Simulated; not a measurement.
**ScAl3: a test of stability by relaxation**

This session takes ScAl3 and sets out to break the symmetry and see whether a relaxation comes back.

Program: an electronic-structure code. Level of theory: DFT r2SCAN, scalar-relativistic, plane waves, PAW. These are calculated values, not measurements.

1 further run of the same task is left out (set aside as unsound or not needed).

**1. The starting structure**

Symmetry: I4/mmm, No. 139, tetragonal system. Conventional cell: a = 4.006 Å, b = 4.006 Å, c = 8.754 Å, α = 90.00°, β = 90.00°, γ = 90.00°. Sc (site symmetry 4/mmm) is surrounded by 12 Al at 2.83 to 2.97 Å. Al (site symmetry -4m2) is surrounded by 8 Al at 2.83 to 2.97 Å and 4 Sc at 2.97 Å. Around Al (site symmetry 4/mmm) lie 4 Sc at 2.83 Å and 8 Al at 2.97 Å.

Structure file:

```cif
data_structure
_symmetry_space_group_name_H-M 'I4/mmm'
_symmetry_Int_Tables_number 139
_cell_length_a 4.0065
_cell_length_b 4.0065
_cell_length_c 8.7542
_cell_angle_alpha 90.000
_cell_angle_beta 90.000
_cell_angle_gamma 90.000
_cell_volume 140.52
loop_
_atom_site_label
_atom_site_type_symbol
_atom_site_symmetry_multiplicity
_atom_site_Wyckoff_symbol
_atom_site_fract_x
_atom_site_fract_y
_atom_site_fract_z
_atom_site_occupancy
Sc1 Sc 2 a 0.00000 0.00000 0.00000 1
Al1 Al 4 d 0.00000 0.50000 0.25000 1
Al2 Al 2 b 0.50000 0.50000 0.00000 1
```

It goes back to an entry of the Materials Project, which need not be the stable form.

This cell was relaxed beforehand with the same method: volume 17.56 Å³/atom, gap on the mesh none (metal).

**2. Zero of the scan**

Contents of input.yaml:

```yaml
crystal:
  lattice:
    - [-2.0032263062, 2.0032263062, 4.3770788713]
    - [2.0032263062, -2.0032263062, 4.3770788713]
    - [2.0032263062, 2.0032263062, -4.3770788713]
  atoms:
    - { symbol: Sc, position: [0.0, 0.0, 0.0] }
    - { symbol: Al, position: [0.75, 0.25, 0.5] }
    - { symbol: Al, position: [0.25, 0.75, 0.5] }
    - { symbol: Al, position: [0.5, 0.5, 0.0] }
basis:
  ecutwfc: 500
kpoints:
  mp_grid: { grid: [12, 12, 12] }
hamiltonian:
  xc: r2scan
scf:
  occupations: { method: gaussian, width: 0.15 }
output:
  forces: true
  stress: true
  eigenvalues: true
```

Launch:

```bash
$ dft run input.yaml --threads 2 --pin off --max-ram 5120MiB --backend cpu --events-out ev --progress --plain --runs-dir out
```

Standard output (excerpt; [...] marks lines left out):

```text
Warning: RAYON_NUM_THREADS=2 ignored (pool sized by the plan → 2); use --threads N
[...]
Pseudopotentials: kind: paw
Pseudopotential: Sc, paw, valence charge 11, recommended cutoff 500 eV (meta_gga), Sc.paw
Pseudopotential: Al, paw, valence charge 3, recommended cutoff 500 eV (meta_gga), Al.paw
Functional definition: r2SCAN
[...]
Crystal: 4 atoms, lattice volume = 70.259 Å³
Basis set: ecut = 500 eV, 1807 PW (Γ), exchange–correlation on 160×160×160 points (64 copies of the dense FFT grid, shifted against one another)
Bands: 14, of which v1, the nominal top of the filled ones, is band 10 counted from 1 (9 counted from 0)
Symmetry: 16 space group operations
Space group: I4/mmm (ITA 139), of the structure as read, at distance tolerance 4.1e-5 Å
k-points: 163 of 1728
[...]
SCF iter   1: F=—  HF=-3763.307562 eV  |F-HF|=—  |Δ(HF+E_count)|=         —  Δρ=8.92e-3  dr2=7.68e-2  dr2_τ=1.80e-2  ethr=1.77e-3  ⟨swp⟩=5.4  Hψ=13597  notcnv=0
[...]
SCF iter   7: F=-3763.356421 eV  HF=-3763.356421 eV  |F-HF|=5.03e-10  |Δ(HF+E_count)|=   5.76e-8  Δρ=2.28e-6  dr2=5.55e-9  dr2_τ=2.62e-10  ethr=5.00e-10  ⟨swp⟩=5.0  Hψ=9135  notcnv=0
[...]
SCF converged after 7 iterations
Free energy (F): -3763.356421 eV
[...]
E sigma→0 (E₀):  -3763.345695 eV
Entropy (-TS):   -0.021452 eV (-5.363 meV/atom)
Fermi energy:    8.591390 eV
[...]
--- Forces (eV/Å), atoms counted from 1 ---
  atom   1  Sc    -0.00000000     0.00000000    -0.00000000
  atom   2  Al     0.00000000     0.00000000     0.00000000
  atom   3  Al    -0.00000000     0.00000000     0.00000000
  atom   4  Al    -0.00000000     0.00000000     0.00000000
[...]
--- Stress (GPa, compression-positive) ---
       -0.095754       0.000000       0.000000
        0.000000      -0.095754      -0.000000
        0.000000       0.000000       0.200013
  P = ⅓ Tr σ = 0.0028 GPa (0.028 kbar)
--- Band table (eV; the first three rows and the last of 163) ---
  k-point 0: bands = ["-42.3532", "-20.0664", "-20.0492", "-20.0492", "-1.5077", "6.0063", "6.1123", "7.4633", "7.4633", "7.6014", "10.1892", "10.1892", "10.4499", "10.4815"]
[...]
```

Wall time 14 s (2 threads of Arm Neoverse V1, shared host); peak memory 0.75 GiB.

Reference values: F = -3763.3564 eV; pressure 0.00 GPa; largest force 0.000 eV/Å; gap on the mesh none (metal).

**3. The disturbance**

Atom 1 moved 0.06 Å. Displacements in the unstrained cell, with the mean shift removed:

```
atom  ux (Å)  uy (Å)  uz (Å)
 Sc1   0.034   0.029  -0.002
 Al2  -0.011  -0.010   0.001
 Al3  -0.011  -0.010   0.001
 Al4  -0.011  -0.010   0.001
```

**4. Single point of the disturbed structure**

Contents of input.yaml:

```yaml
crystal:
  lattice:
    - [-2.0032263062, 2.0032263062, 4.3770788713]
    - [2.0032263062, -2.0032263062, 4.3770788713]
    - [2.0032263062, 2.0032263062, -4.3770788713]
  atoms:
    - { symbol: Sc, position: [0.0071751371, 0.0083036311, 0.0158346002] }
    - { symbol: Al, position: [0.7476082876, 0.247232123, 0.4947217999] }
    - { symbol: Al, position: [0.2476082876, 0.747232123, 0.4947217999] }
    - { symbol: Al, position: [0.4976082876, 0.497232123, -0.0052782001] }
basis:
  ecutwfc: 500
kpoints:
  mp_grid: { grid: [12, 12, 12] }
hamiltonian:
  xc: r2scan
scf:
  occupations: { method: gaussian, width: 0.15 }
output:
  forces: true
  stress: true
  eigenvalues: true
  write_density: true
  write_potential: true
  elf: true
  volumetric_format: npy
```

Launch:

```bash
$ dft run input.yaml --threads 2 --pin off --max-ram 5120MiB --backend cpu --events-out ev --progress --plain --runs-dir out
```

Standard output:

```text
Warning: RAYON_NUM_THREADS=2 ignored (pool sized by the plan → 2); use --threads N
Engine: dft, aarch64-unknown-linux-gnu
[... 4 set-up lines as earlier in the session ...]
  parameter k0 = 0.174
  parameter k1 = 0.065
  parameter a1 = 4.9479
  exchange = r2scan_x(k0 = k0, k1 = k1, a1 = a1)
  correlation = r2scan_c
Crystal: 4 atoms, lattice volume = 70.259 Å³
Basis set: ecut = 500 eV, 1807 PW (Γ), exchange–correlation on 160×160×160 points (64 copies of the dense FFT grid, shifted against one another)
Bands: 14, of which v1, the nominal top of the filled ones, is band 10 counted from 1 (9 counted from 0)
Symmetry: 1 space group operations
Space group: P1 (ITA 1), of the structure as read, at distance tolerance 4.1e-5 Å
k-points: 868 of 1728 (time reversal used)
Non-local potential: Sc, projectors of the file, l = 0: 3, l = 1: 2, l = 2: 3, l = 3: 1
Non-local potential: Al, projectors of the file, l = 0: 2, l = 1: 2, l = 2: 1
PAW form: soft (Blöchl's): semilocal exchange-correlation on the pseudo side does not see the compensation charge
PAW frozen core: Sc, regenerated for the run's functional (the file was generated under x = pbe(κ = 0.804, μ = 0.2195149727645171), c = pbe(β = 0.06672455060314922))
PAW frozen core: Al, regenerated for the run's functional (the file was generated under x = pbe(κ = 0.804, μ = 0.2195149727645171), c = pbe(β = 0.06672455060314922))
PAW one-centre angular grid: Sc, 590 points (default); XC on 160 Gauss nodes
PAW one-centre angular grid: Al, 302 points (default); XC on 160 Gauss nodes
Initial density: superposition of atomic densities (neutral atoms: chi_scale 0, normalization atom), corrected by the library's trained network
Initial wavefunctions: pseudopotential atomic-orbital guess
Functional: x = r2scan, c = r2scan; τ floored in thin density (d = 2e-4 eV/Å³)
SCF iter   1: F=—  HF=-3763.289435 eV  |F-HF|=—  |Δ(HF+E_count)|=         —  Δρ=8.93e-3  dr2=7.73e-2  dr2_τ=1.80e-2  ethr=1.77e-3  ⟨swp⟩=5.4  Hψ=72799  notcnv=0
preconditioner: auto → Kerker (q_TF=auto, 2.213 Å⁻¹)  [metal: Δε(μ)=0.039 eV  Ē_g=5.818 eV  σ=0.150 eV  W_gap=0.14  n_scr=10 (ndim 8)  ℏωp=15.3 eV  f_vac=0.000  D(μ)=1.85/eV (n_scr^D=10)]
SCF iter   2: F=—  HF=-3763.339583 eV  |F-HF|=—  |Δ(HF+E_count)|=   5.01e-2  Δρ=3.45e-3  dr2=1.10e-2  dr2_τ=6.43e-4  ethr=3.86e-4  ⟨swp⟩=2.0  Hψ=30201  notcnv=0  defer=34
SCF iter   3: F=—  HF=-3763.338405 eV  |F-HF|=—  |Δ(HF+E_count)|=   1.18e-3  Δρ=1.46e-3  dr2=1.76e-3  dr2_τ=5.82e-5  ethr=5.48e-5  ⟨swp⟩=2.5  Hψ=17485  notcnv=0  defer=34
SCF iter   4: F=—  HF=-3763.338329 eV  |F-HF|=—  |Δ(HF+E_count)|=   7.60e-5  Δρ=2.71e-4  dr2=6.63e-5  dr2_τ=9.67e-7  ethr=8.79e-6  ⟨swp⟩=2.0  Hψ=17427  notcnv=0  defer=34
SCF iter   5: F=—  HF=-3763.338326 eV  |F-HF|=—  |Δ(HF+E_count)|=   3.28e-6  Δρ=5.07e-5  dr2=1.81e-6  dr2_τ=1.03e-7  ethr=3.31e-7  ⟨swp⟩=2.3  Hψ=20166  notcnv=0  defer=34
SCF iter   6: F=—  HF=-3763.338326 eV  |F-HF|=—  |Δ(HF+E_count)|=   6.87e-7  Δρ=1.12e-5  dr2=1.22e-7  dr2_τ=1.45e-9  ethr=9.04e-9  ⟨swp⟩=2.1  Hψ=17175  notcnv=0  defer=34
SCF iter   7: F=-3763.338326 eV  HF=-3763.338326 eV  |F-HF|=4.75e-10  |Δ(HF+E_count)|=   5.84e-8  Δρ=2.29e-6  dr2=5.57e-9  dr2_τ=2.70e-10  ethr=5.00e-10  ⟨swp⟩=7.9  Hψ=72704  notcnv=0
SCF 1 converged in 7 iterations: F = -3763.338326 eV  dr2 = 5.57e-9
SCF converged after 7 iterations
Free energy (F): -3763.338326 eV
Harris-Foulkes:  -3763.338326 eV  (|F-HF|=4.75e-10)
Internal energy: -3763.316751 eV  (E = F + TS)
E sigma→0 (E₀):  -3763.327539 eV
Entropy (-TS):   -0.021575 eV (-5.394 meV/atom)
Fermi energy:    8.590255 eV
--- Per-component energies (eV) ---
  E_band       = -145.400207
  E_kinetic    = 331.975769
  E_local      = -1010.032147  (includes V_loc(G=0)·N_el)
  E_nonlocal   = 111.469975
  E_hartree    = 388.491478
  E_xc         = -211.207161
  E_vxc        = -236.026601  (∫ρ·V_xc dr)
  E_paw        = -2383.971357  (= ΣΔE_a)
  E_vpaw       = -132.605917  (= ΣTr[D̂ρ^β])
  E_aug_tail   = 0.000003  (compensation charges beyond the density's cutoff)
  E_vtau       = 12.834065  (kinetic-family band-sum trace: ∫τ·v_τ [+ j·A + Jᵃ·Aᵃ] dr)
  E_ewald      = -989.624495
  E_core_change = -0.418816  (= ΣΔE_core)
  E_smearing   = -0.021575  (= −TS)
  E_closure    = -0.000000  (closes the sum)
  Σ components = -3763.338326   (vs F -3763.338326, Δ=0.00e0)
--- Forces (eV/Å), atoms counted from 1 ---
  atom   1  Sc    -0.45593576    -0.39553571     0.01641423
  atom   2  Al     0.09827999     0.08439167    -0.00987328
  atom   3  Al     0.09739398     0.08515980    -0.00750804
  atom   4  Al     0.26026884     0.22599085     0.00096662
  max |Σ_I F_I| component: 7.04e-6 eV/Å
--- Stress (GPa, compression-positive) ---
       -0.002556       0.090325      -0.002203
        0.090325       0.004119      -0.001905
       -0.002203      -0.001905       0.270335
  P = ⅓ Tr σ = 0.0906 GPa (0.906 kbar)
--- Band table (eV; the first three rows and the last of 868) ---
  k-point 0: bands = ["-42.3512", "-20.0645", "-20.0488", "-20.0473", "-1.5076", "6.0057", "6.1104", "7.4640", "7.4663", "7.5986", "10.1443", "10.1913", "10.4401", "10.5314"]
  k-point 1: bands = ["-42.3510", "-20.0642", "-20.0515", "-20.0495", "-1.3664", "6.0076", "6.1199", "6.9481", "7.3499", "7.4337", "9.1929", "10.5424", "10.9919", "11.0651"]
  k-point 2: bands = ["-42.3503", "-20.0632", "-20.0586", "-20.0556", "-0.9481", "5.7282", "6.0466", "6.4010", "6.8725", "7.4272", "7.9892", "11.2330", "11.2452", "11.3143"]
  k-point 867: bands = ["-42.3511", "-20.0710", "-20.0495", "-20.0480", "0.1372", "1.0839", "6.7326", "7.4398", "7.4497", "8.8226", "10.2168", "10.2194", "10.6854", "12.4105"]
```

Run time: 2.4 min. Hardware: 2 threads of Arm Neoverse V1, shared host; peak memory 1.6 GiB.

The maps below are laid out on this run's own conventional cell (a, b, c = 5.666, 8.754, 5.666 Å).

Density in a lattice plane of the grid's cell (edges 5.67 and 5.67 Å, at 0.000 of the third edge), which holds Sc and Al.

Ten even steps from ' ' (0.06 e/Å³) to '@' (7.34 e/Å³):
```
@@%%++::                                  ::++%%
++==::                                      ::==
....                                          ..
                                                
                                                
                                                
                                                
                    ..--==--..                  
                  ..==##%%##==..                
                  ::**@@@@@@**::                
                  ::++%%@@%%++::                
                    ::==++==::                  
                      ......                    
                                                
                                                
                                                
                                                
==--..                                      ..--
%%##==..                                  ..==##
@@@@**::                                  ::**@@
```
Columns run along the first of these edges and rows up along the second, over one cell in 24 and 20 even steps from the bottom left corner. Atoms in the plane (fractional): Sc at (0.00, 0.99), Sc at (0.50, 0.49), Al at (1.00, 0.50), Al at (0.50, 0.00).

ELF in the same plane.

Ten even steps from '0' (0.00) to '9' (0.76):
```
369821478510101687412896
998411479852125897411489
763102478987678987520136
111123567888888876532111
334455555544444555555443
788876542111111124567888
678987521124542112578987
025897410379997301479852
201587412797579721478510
220487413883038931478402
101687412896369821478510
125897411489998411479852
678987520136763102478987
888876532111111123567888
444555555443334455555544
111124567888788876542111
542112578987678987521124
997301479852025897410379
579721478510201587412797
038931478402220487413883
```
Columns run along the first of these edges and rows up along the second, over one cell in 24 and 20 even steps from the bottom left corner. Atoms in the plane (fractional): Sc at (0.00, 0.99), Sc at (0.50, 0.49), Al at (1.00, 0.50), Al at (0.50, 0.00).

Both are smooth fields of the valence electrons: close to the nuclei they are not physical.

Outside the cores ELF peaks at 0.73 beside Al, off the lines to its neighbours, 1.1 Å from Al; 0.72 on the Al–Al line, 1.2 Å from Al.

**5. The disturbance**

All atoms moved at random, sigma 0.4 Å a component. Displacements in the unstrained cell, with the mean shift removed:

```
atom  ux (Å)  uy (Å)  uz (Å)
 Sc1  -0.217   0.050  -0.118
 Al2   0.149  -0.050   0.087
 Al3   0.040   0.344  -0.061
 Al4   0.028  -0.344   0.092
```

**6. Single point of the disturbed structure**

Contents of input.yaml:

```yaml
crystal:
  lattice:
    - [-2.0032263062, 2.0032263062, 4.3770788713]
    - [2.0032263062, -2.0032263062, 4.3770788713]
    - [2.0032263062, 2.0032263062, -4.3770788713]
  atoms:
    - { symbol: Sc, position: [-0.0010159442, -0.0677009017, -0.0416649981] }
    - { symbol: Al, position: [0.7474147284, 0.2970891877, 0.5245318678] }
    - { symbol: Al, position: [0.3289115582, 0.7529727452, 0.5958865446] }
    - { symbol: Al, position: [0.4246896576, 0.5176389689, -0.0787534144] }
basis:
  ecutwfc: 500
kpoints:
  mp_grid: { grid: [12, 12, 12] }
hamiltonian:
  xc: r2scan
scf:
  occupations: { method: gaussian, width: 0.15 }
output:
  forces: true
  stress: true
  eigenvalues: true
```

Launch:

```bash
$ dft run input.yaml --threads 2 --pin off --max-ram 5120MiB --backend cpu --events-out ev --progress --plain --runs-dir out
```

Standard output (excerpt; [...] marks lines left out):

```text
Warning: RAYON_NUM_THREADS=2 ignored (pool sized by the plan → 2); use --threads N
[...]
[... 4 set-up lines as earlier in the session ...]
[...]
Crystal: 4 atoms, lattice volume = 70.259 Å³
Basis set: ecut = 500 eV, 1807 PW (Γ), exchange–correlation on 160×160×160 points (64 copies of the dense FFT grid, shifted against one another)
Bands: 14, of which v1, the nominal top of the filled ones, is band 10 counted from 1 (9 counted from 0)
[... 2 set-up lines as earlier in the session ...]
k-points: 868 of 1728 (time reversal used)
[...]
SCF iter   7: F=-3761.628461 eV  HF=-3761.628461 eV  |F-HF|=3.13e-9  |Δ(HF+E_count)|=   1.02e-7  Δρ=2.47e-6  dr2=5.41e-9  dr2_τ=3.56e-10  ethr=5.00e-10  ⟨swp⟩=4.2  Hψ=40224  notcnv=0
[...]
SCF converged after 7 iterations
Free energy (F): -3761.628461 eV
[...]
E sigma→0 (E₀):  -3761.616738 eV
Entropy (-TS):   -0.023445 eV (-5.861 meV/atom)
Fermi energy:    8.492707 eV
[...]
--- Forces (eV/Å), atoms counted from 1 ---
  atom   1  Sc     3.49972440    -2.00802323     1.34846051
  atom   2  Al    -1.75064962     0.86169344    -1.32734141
  atom   3  Al     0.08722607    -2.62035923     1.00311756
  atom   4  Al    -1.83629955     3.76668698    -1.02424129
[...]
--- Stress (GPa, compression-positive) ---
       10.418255      -6.694919       1.509418
       -6.694919       8.056101       0.386227
        1.509418       0.386227       9.644581
  P = ⅓ Tr σ = 9.3730 GPa (93.730 kbar)
--- Band table (eV; the first three rows and the last of 868) ---
  k-point 0: bands = ["-42.3093", "-20.1109", "-20.0284", "-20.0155", "-1.5934", "5.6185", "5.9405", "7.2564", "7.3594", "7.7727", "9.5273", "10.0315", "10.6063", "10.7506"]
[...]
```

Run time: 2 min. Hardware: 2 threads of Arm Neoverse V1, shared host; peak memory 1.6 GiB.

(Part 1 of 2 ends here.)
